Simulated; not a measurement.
# WSeS: lattice vibrations and screening, part 2 of 4

The task, for WSeS: relax the cell, tighten the relaxation for response calculations, compute the phonons at Γ and, if it has a gap, its response to an electric field and read the electric field gradients at the nuclei.

DFT LDA, scalar-relativistic, plane waves, PAW. Earlier steps stand in the parts before.

### 4 A stricter relaxation

Response functions are second derivatives at a minimum, so forces and stress are first brought close to zero on the mesh and occupations that the response runs use.

Input file input.yaml:

```yaml
crystal:
  lattice:
    - [3.1850373676, 0.0, 0.0]
    - [-1.5925186838, 2.7583232724, 0.0]
    - [0.0, 0.0, 21.8815894698]
  atoms:
    - { symbol: W, position: [0.0, 0.0, 0.1583932982] }
    - { symbol: W, position: [0.3333333333, 0.6666666667, 0.4434720499] }
    - { symbol: Se, position: [0.0, 0.0, 0.5206657504] }
    - { symbol: Se, position: [0.0, 0.0, 0.366129632] }
    - { symbol: S, position: [0.3333333333, 0.6666666667, 0.0880839018] }
    - { symbol: S, position: [0.3333333333, 0.6666666667, 0.2288593577] }
basis:
  ecutwfc: 420
kpoints:
  mp_grid: { grid: [12, 12, 2] }
hamiltonian:
  xc: lda
scf:
  occupations: { method: fixed }
output:
  forces: true
  stress: true
  eigenvalues: true
relax:
  adjacent_minimum: "off"
  f_tol: 0.001
  max_steps: 60
  cell: { stress_tol: 0.01 }
```

Command:

```console
$ dft run input.yaml --threads 2 --pin off --max-ram 6144MiB --backend cpu --events-out ev --progress --plain --runs-dir out
```

Standard output:

```text
Warning: RAYON_NUM_THREADS=2 ignored (pool sized by the plan → 2); use --threads N
Engine: dft, x86_64-unknown-linux-gnu
Pseudopotentials: kind: paw
Pseudopotential: W, paw, valence charge 14, recommended cutoff 420 eV (normal), W.paw
Pseudopotential: Se, paw, valence charge 16, recommended cutoff 420 eV (normal), Se.paw
Pseudopotential: S, paw, valence charge 6, recommended cutoff 420 eV (normal), S.paw
Functional definition: SPW92
  exchange = slater_x
  correlation = pw_c
Crystal: 6 atoms, lattice volume = 192.238 Å³
Basis set: ecut = 420 eV, 3745 PW (Γ)
Bands: 44, of which v1, the nominal top of the filled ones, is band 36 counted from 1 (35 counted from 0)
Symmetry: 6 space group operations
Space group: P3m1 (ITA 156), of the structure as read, at distance tolerance 5.8e-5 Å
k-points: 38 of 288 (time reversal used)
Non-local potential: W, projectors of the file, l = 0: 3, l = 1: 2, l = 2: 2, l = 3: 1
Non-local potential: Se, projectors of the file, l = 0: 2, l = 1: 2, l = 2: 3, l = 3: 1
Non-local potential: S, projectors of the file, l = 0: 2, l = 1: 2, l = 2: 2
PAW form: soft (Blöchl's): semilocal exchange-correlation on the pseudo side does not see the compensation charge
PAW frozen core: W, regenerated for the run's functional, and the local potential with it (the file was generated under x = pbe(κ = 0.804, μ = 0.2195149727645171), c = pbe(β = 0.06672455060314922))
PAW frozen core: Se, regenerated for the run's functional, and the local potential with it (the file was generated under x = pbe(κ = 0.804, μ = 0.2195149727645171), c = pbe(β = 0.06672455060314922))
PAW frozen core: S, regenerated for the run's functional, and the local potential with it (the file was generated under x = pbe(κ = 0.804, μ = 0.2195149727645171), c = pbe(β = 0.06672455060314922))
PAW one-centre angular grid: W, 590 points (default); XC on 64 Gauss nodes
PAW one-centre angular grid: Se, 590 points (default); XC on 64 Gauss nodes
PAW one-centre angular grid: S, 110 points (default); XC on 64 Gauss nodes
Initial density: superposition of atomic densities (neutral atoms: chi_scale 0, normalization atom), corrected by the library's trained network
Initial wavefunctions: pseudopotential atomic-orbital guess
Functional: x = slater, c = lda
SCF iter   1: F=—  HF=-32769.713237 eV  |F-HF|=—  |Δ(HF+E_count)|=         —  Δρ=6.82e-3  dr2=1.53e-1  ethr=1.77e-3  ⟨swp⟩=5.9  Hψ=6191  notcnv=0  defer=205
preconditioner: auto → Resta (q_TF=auto, 2.316 Å⁻¹)  ε∞=4.4  [insulator: Δε(μ)=0.993 eV  Ē_g=8.665 eV  n_scr=34 (ndim 8)  ℏωp=16.1 eV  f_vac=0.427  ε∞_Penn≈4.4  vacuum switching on, ρ_ref=5.4e-3 e/Å³]
SCF iter   2: F=—  HF=-32769.695836 eV  |F-HF|=—  |Δ(HF+E_count)|=   1.74e-2  Δρ=3.21e-3  dr2=2.46e-2  ethr=2.13e-4  ⟨swp⟩=3.0  Hψ=2719  notcnv=0  defer=228
SCF iter   3: F=—  HF=-32769.693648 eV  |F-HF|=—  |Δ(HF+E_count)|=   2.19e-3  Δρ=1.84e-3  dr2=3.67e-3  ethr=3.42e-5  ⟨swp⟩=2.2  Hψ=2150  notcnv=0  defer=228
SCF iter   4: F=—  HF=-32769.694006 eV  |F-HF|=—  |Δ(HF+E_count)|=   3.59e-4  Δρ=5.42e-4  dr2=2.64e-3  ethr=5.10e-6  ⟨swp⟩=2.3  Hψ=2461  notcnv=0  defer=228
SCF iter   5: F=—  HF=-32769.693776 eV  |F-HF|=—  |Δ(HF+E_count)|=   2.30e-4  Δρ=1.41e-4  dr2=5.30e-5  ethr=3.67e-6  ⟨swp⟩=2.0  Hψ=1944  notcnv=0  defer=225
SCF iter   6: F=—  HF=-32769.693673 eV  |F-HF|=—  |Δ(HF+E_count)|=   1.03e-4  Δρ=5.49e-5  dr2=1.82e-5  ethr=7.36e-8  ⟨swp⟩=2.5  Hψ=2861  notcnv=0  defer=206
SCF iter   7: F=—  HF=-32769.693672 eV  |F-HF|=—  |Δ(HF+E_count)|=   3.73e-7  Δρ=2.61e-5  dr2=3.22e-6  ethr=2.53e-8  ⟨swp⟩=2.0  Hψ=1974  notcnv=0  defer=207
SCF iter   8: F=—  HF=-32769.693672 eV  |F-HF|=—  |Δ(HF+E_count)|=   6.76e-8  Δρ=1.17e-5  dr2=5.75e-7  ethr=4.47e-9  ⟨swp⟩=2.1  Hψ=2086  notcnv=0  defer=205
SCF iter   9: F=-32769.693672 eV  HF=-32769.693673 eV  |F-HF|=1.48e-8  |Δ(HF+E_count)|=   1.98e-7  Δρ=3.86e-6  dr2=6.66e-8  ethr=1.39e-10  ⟨swp⟩=13.4  Hψ=10540  notcnv=0
SCF 1 converged in 9 iterations: F = -32769.693672 eV  dr2 = 6.66e-8
relax step   1: F+E_penalty+E_count = -32769.69367249 eV  Δ(F+E_penalty+E_count) = +0.000e0 eV  max|allowed force component| = 9.207e-4 eV/Å  Δτ_max = 0.0000 Å  P = -0.000 GPa  Ω = 192.238 Å³  (9 SCF iters, dr2 threshold 1.00e-7 eV, accepted)
Initial density: handed on by an earlier stage of this run
Initial wavefunctions: pseudopotential atomic-orbital guess (no wavefunctions were taken with the density)
iter 1 solved again at ethr=2.69e-7 eV; its pass at ethr=3.10e-3 eV (dr2=1.93e-4 eV) is discarded
SCF iter   1: F=—  HF=-32769.693778 eV  |F-HF|=—  |Δ(HF+E_count)|=         —  Δρ=4.02e-6  dr2=7.02e-8  ethr=2.69e-7  ⟨swp⟩=4.1  Hψ=10991  notcnv=0  defer=228
eigensolver tolerance schedule: the retry pair's looser diagonalisation over-reported the residual by 2756.14 of it (diagonalisation noise at 0.31 of the residual, at the tolerance the schedule requests for it); recorded, not acted on — ethr = c·dr2/N_el stays at c = 1.0e-1
preconditioner: auto → Resta (q_TF=auto, 2.316 Å⁻¹)  ε∞=4.4  [insulator: Δε(μ)=1.061 eV  Ē_g=8.710 eV  n_scr=34 (ndim 8)  ℏωp=16.1 eV  f_vac=0.426  ε∞_Penn≈4.4  vacuum switching on, ρ_ref=5.5e-3 e/Å³]
SCF iter   2: F=—  HF=-32769.693673 eV  |F-HF|=—  |Δ(HF+E_count)|=   1.06e-4  Δρ=2.04e-6  dr2=3.24e-8  ethr=9.74e-11  ⟨swp⟩=4.3  Hψ=4244  notcnv=0  defer=228
SCF iter   3: F=—  HF=-32769.693673 eV  |F-HF|=—  |Δ(HF+E_count)|=   5.17e-9  Δρ=1.41e-6  dr2=1.17e-8  ethr=4.50e-11  ⟨swp⟩=2.0  Hψ=1914  notcnv=0  defer=228
SCF iter   4: F=—  HF=-32769.693673 eV  |F-HF|=—  |Δ(HF+E_count)|=   7.63e-9  Δρ=1.25e-6  dr2=1.19e-8  ethr=1.63e-11  ⟨swp⟩=2.1  Hψ=2228  notcnv=0  defer=228
SCF iter   5: F=—  HF=-32769.693673 eV  |F-HF|=—  |Δ(HF+E_count)|=  9.39e-10  Δρ=4.65e-7  dr2=8.73e-10  ethr=1.63e-11  ⟨swp⟩=2.1  Hψ=1924  notcnv=0  defer=228
SCF iter   6: F=—  HF=-32769.693673 eV  |F-HF|=—  |Δ(HF+E_count)|=  3.64e-11  Δρ=2.55e-7  dr2=1.76e-10  ethr=1.21e-12  ⟨swp⟩=2.4  Hψ=2272  notcnv=0  defer=228
SCF iter   7: F=—  HF=-32769.693673 eV  |F-HF|=—  |Δ(HF+E_count)|=  2.91e-11  Δρ=1.03e-7  dr2=1.54e-10  ethr=1.00e-12  ⟨swp⟩=2.0  Hψ=1927  notcnv=0  defer=228
SCF iter   8: F=—  HF=-32769.693673 eV  |F-HF|=—  |Δ(HF+E_count)|=  1.46e-11  Δρ=3.50e-8  dr2=4.32e-12  ethr=1.00e-12  ⟨swp⟩=1.2  Hψ=1594  notcnv=0  defer=228
SCF iter   9: F=-32769.693673 eV  HF=-32769.693673 eV  |F-HF|=3.64e-11  |Δ(HF+E_count)|=  1.46e-11  Δρ=1.25e-8  dr2=1.22e-12  ethr=1.00e-12  ⟨swp⟩=16.4  Hψ=10804  notcnv=0
SCF 2 converged in 9 iterations: F = -32769.693673 eV  dr2 = 1.22e-12
relax step   2: F+E_penalty+E_count = -32769.69367253 eV  Δ(F+E_penalty+E_count) = -3.409e-8 eV  max|allowed force component| = 9.314e-4 eV/Å  Δτ_max = 0.0000 Å  P = -0.000 GPa  Ω = 192.238 Å³  stress off target by 1.60e-3 GPa  SCF on the basis re-selected at this cell (its energy is not comparable with the rows above)  (9 SCF iters)
basis re-selected at this cell: Δ(F+E_penalty+E_count) = -3.409e-8 eV, ΔP = +0.000 GPa vs the last step (what re-selecting the basis moved, of the pressure what is left beyond the Pulay correction that the steps carried, after the strain that the cell walked since its last selection, with what the two solves' SCF thresholds leave and, on support functions, any second-order correction that the steps lacked; it is no measure of the basis error at this ecutwfc). This SCF's stress stands 1.60e-3 GPa from its target on what of the cell is left free (relax.cell.stress_tol is 1.00e-2 GPa) and its largest allowed force component is 9.31e-4 eV/Å (relax.f_tol is 1.00e-3 eV/Å): within both
SCF converged after 9 iterations
Free energy (F): -32769.693673 eV
Harris-Foulkes:  -32769.693673 eV  (|F-HF|=3.64e-11)
Internal energy: -32769.693673 eV  (E = F + TS)
E sigma→0 (E₀):  -32769.693673 eV
Fermi energy:    4.878537 eV
--- Per-component energies (eV) ---
  E_band       = -1564.463753
  E_kinetic    = 1363.399529
  E_local      = -53242.377245  (includes V_loc(G=0)·N_el)
  E_nonlocal   = -1105.681154
  E_hartree    = 26060.755086
  E_xc         = -934.009781
  E_vxc        = -855.785372  (∫ρ·V_xc dr)
  E_paw        = -21411.464483  (= ΣΔE_a)
  E_vpaw       = 154.471754  (= ΣTr[D̂ρ^β])
  E_aug_tail   = -0.001345  (compensation charges beyond the density's cutoff)
  E_ewald      = 16494.378296
  E_core_change = 5.307425  (= ΣΔE_core)
  E_smearing   = -0.000000  (= −TS)
  E_closure    = -0.000000  (closes the sum)
  Σ components = -32769.693673   (vs F -32769.693673, Δ=0.00e0)
--- Forces (eV/Å), atoms counted from 1 ---
  atom   1  W      0.00000000    -0.00000000     0.00098575
  atom   2  W     -0.00000000     0.00000000     0.00047791
  atom   3  Se     0.00000000    -0.00000000    -0.00005144
  atom   4  Se     0.00000000    -0.00000000    -0.00042511
  atom   5  S      0.00000000     0.00000000     0.00019573
  atom   6  S     -0.00000000     0.00000000    -0.00085674
  max |Σ_I F_I| component: 3.26e-4 eV/Å
--- Stress (GPa, compression-positive) ---
        0.000742       0.000000      -0.000000
       -0.000000       0.000742       0.000000
       -0.000000       0.000000      -0.001603
  P = ⅓ Tr σ = -0.0000 GPa (-0.000 kbar)
--- Band table (eV; the first three rows and the last of 38) ---
  k-point 0: bands = ["-69.6312", "-68.8799", "-42.7780", "-42.7780", "-42.7702", "-42.7702", "-42.7520", "-42.7520", "-42.7419", "-42.7400", "-42.7400", "-42.7282", "-33.9119", "-33.7615", "-33.7615", "-33.2417", "-32.9908", "-32.9908", "-10.5649", "-10.3055", "-9.0836", "-8.7220", "-2.3091", "-1.5575", "1.2429", "1.2429", "1.6909", "2.5210", "2.5210", "2.6860", "2.6860", "2.9336", "3.9240", "3.9240", "4.0575", "4.8568", "7.1294", "7.1294", "7.3814", "7.3814", "8.2077", "8.2077", "8.3543", "8.3543"]
  k-point 1: bands = ["-69.6312", "-68.8799", "-42.7780", "-42.7780", "-42.7702", "-42.7702", "-42.7520", "-42.7520", "-42.7419", "-42.7400", "-42.7400", "-42.7282", "-33.9119", "-33.7615", "-33.7615", "-33.2417", "-32.9908", "-32.9908", "-10.5649", "-10.3055", "-9.0836", "-8.7220", "-2.3091", "-1.5575", "1.2429", "1.2429", "1.6908", "2.5209", "2.5209", "2.6860", "2.6860", "2.9336", "3.9240", "3.9240", "4.0575", "4.8568", "7.1294", "7.1294", "7.3814", "7.3814", "8.2076", "8.2076", "8.3543", "8.3543"]
  k-point 2: bands = ["-69.6300", "-68.8788", "-42.7780", "-42.7776", "-42.7702", "-42.7698", "-42.7521", "-42.7520", "-42.7417", "-42.7402", "-42.7401", "-42.7280", "-33.9077", "-33.7848", "-33.7669", "-33.2370", "-33.0137", "-32.9960", "-10.4486", "-10.1867", "-9.0218", "-8.6815", "-2.1721", "-1.4105", "0.9535", "1.3578", "1.4566", "2.2796", "2.3422", "2.3477", "2.8054", "3.0168", "3.7231", "3.8835", "4.0663", "4.7166", "7.0357", "7.1558", "7.2622", "7.3568", "7.8396", "7.9420", "8.1969", "8.4009"]
  k-point 37: bands = ["-69.6122", "-68.8610", "-42.7751", "-42.7740", "-42.7671", "-42.7662", "-42.7542", "-42.7535", "-42.7422", "-42.7416", "-42.7384", "-42.7246", "-34.0154", "-33.9793", "-33.8410", "-33.2394", "-33.2050", "-33.1619", "-8.0773", "-7.9220", "-7.6299", "-7.5959", "-1.6054", "-1.1704", "-0.8549", "-0.6832", "-0.2823", "0.2883", "0.3255", "0.8360", "1.2969", "1.3196", "2.0722", "2.3764", "4.1975", "4.8785", "5.9394", "6.9238", "7.2138", "7.9289", "8.3014", "8.5921", "9.7272", "10.2061"]
--- Relaxed structure (1 steps of the walk, 1 accepted, 1 SCFs on fresh bases) ---
  F+E_penalty+E_count = -32769.69367253 eV   max|allowed force component| = 9.314e-4 eV/Å   (the final SCF, on the basis selected at the relaxed cell)
  cell:  # Å, volume = 192.2377 Å³
    - [3.1850373676321495, 0.0, 0.0]
    - [-1.5925186838160748, 2.758323272372158, 0.0]
    - [0.0, 0.0, 21.8815894698]
  atoms:
    - { symbol: W, position: [-3.0814879110195774e-33, -3.700743415524894e-17, 0.15839329820000003] }
    - { symbol: W, position: [0.3333333333333333, 0.6666666666666666, 0.44347204990000005] }
    - { symbol: Se, position: [-3.0814879110195774e-33, -3.700743415524894e-17, 0.5206657504] }
    - { symbol: Se, position: [-3.0814879110195774e-33, -3.700743415524894e-17, 0.366129632] }
    - { symbol: S, position: [0.3333333333333333, 0.6666666666666666, 0.08808390180000002] }
    - { symbol: S, position: [0.3333333333333333, 0.6666666666666666, 0.22885935770000002] }
```

Run time: 17 s. Hardware: 2 threads of Intel Xeon 6975P-C (Granite Rapids), shared host; peak memory 0.63 GiB.

Relaxation path:

| step | E - E(step 1) (eV/cell) | largest force component (eV/Å) | pressure (GPa) | volume (Å³) |
| --- | --- | --- | --- | --- |
| 1 | 0.0000 | 0.0009 | 0.00 | 192.24 |
| 2 | 0.0000 | 0.0009 | 0.00 | 192.24 |

Step 1 is the start. Step 2 repeats the geometry before it on a plane-wave basis chosen anew for that cell, so its energy need not be comparable with the rows above.

|  | before | after | change |
| --- | --- | --- | --- |
| a (Å) | 3.185 | 3.185 | 0.0 % |
| b (Å) | 3.185 | 3.185 | 0.0 % |
| c (Å) | 21.882 | 21.882 | 0.0 % |
| volume (Å³/atom) | 32.04 | 32.04 | 0.0 % |
| shortest distance (Å) | 2.398 | 2.398 | 0.0 % |
| space group (0.01 Å) | P3m1 | P3m1 | same |

The run keeps the 6 symmetry operations of the start, so it could not have lowered the symmetry.

[end of part 2 of 4]
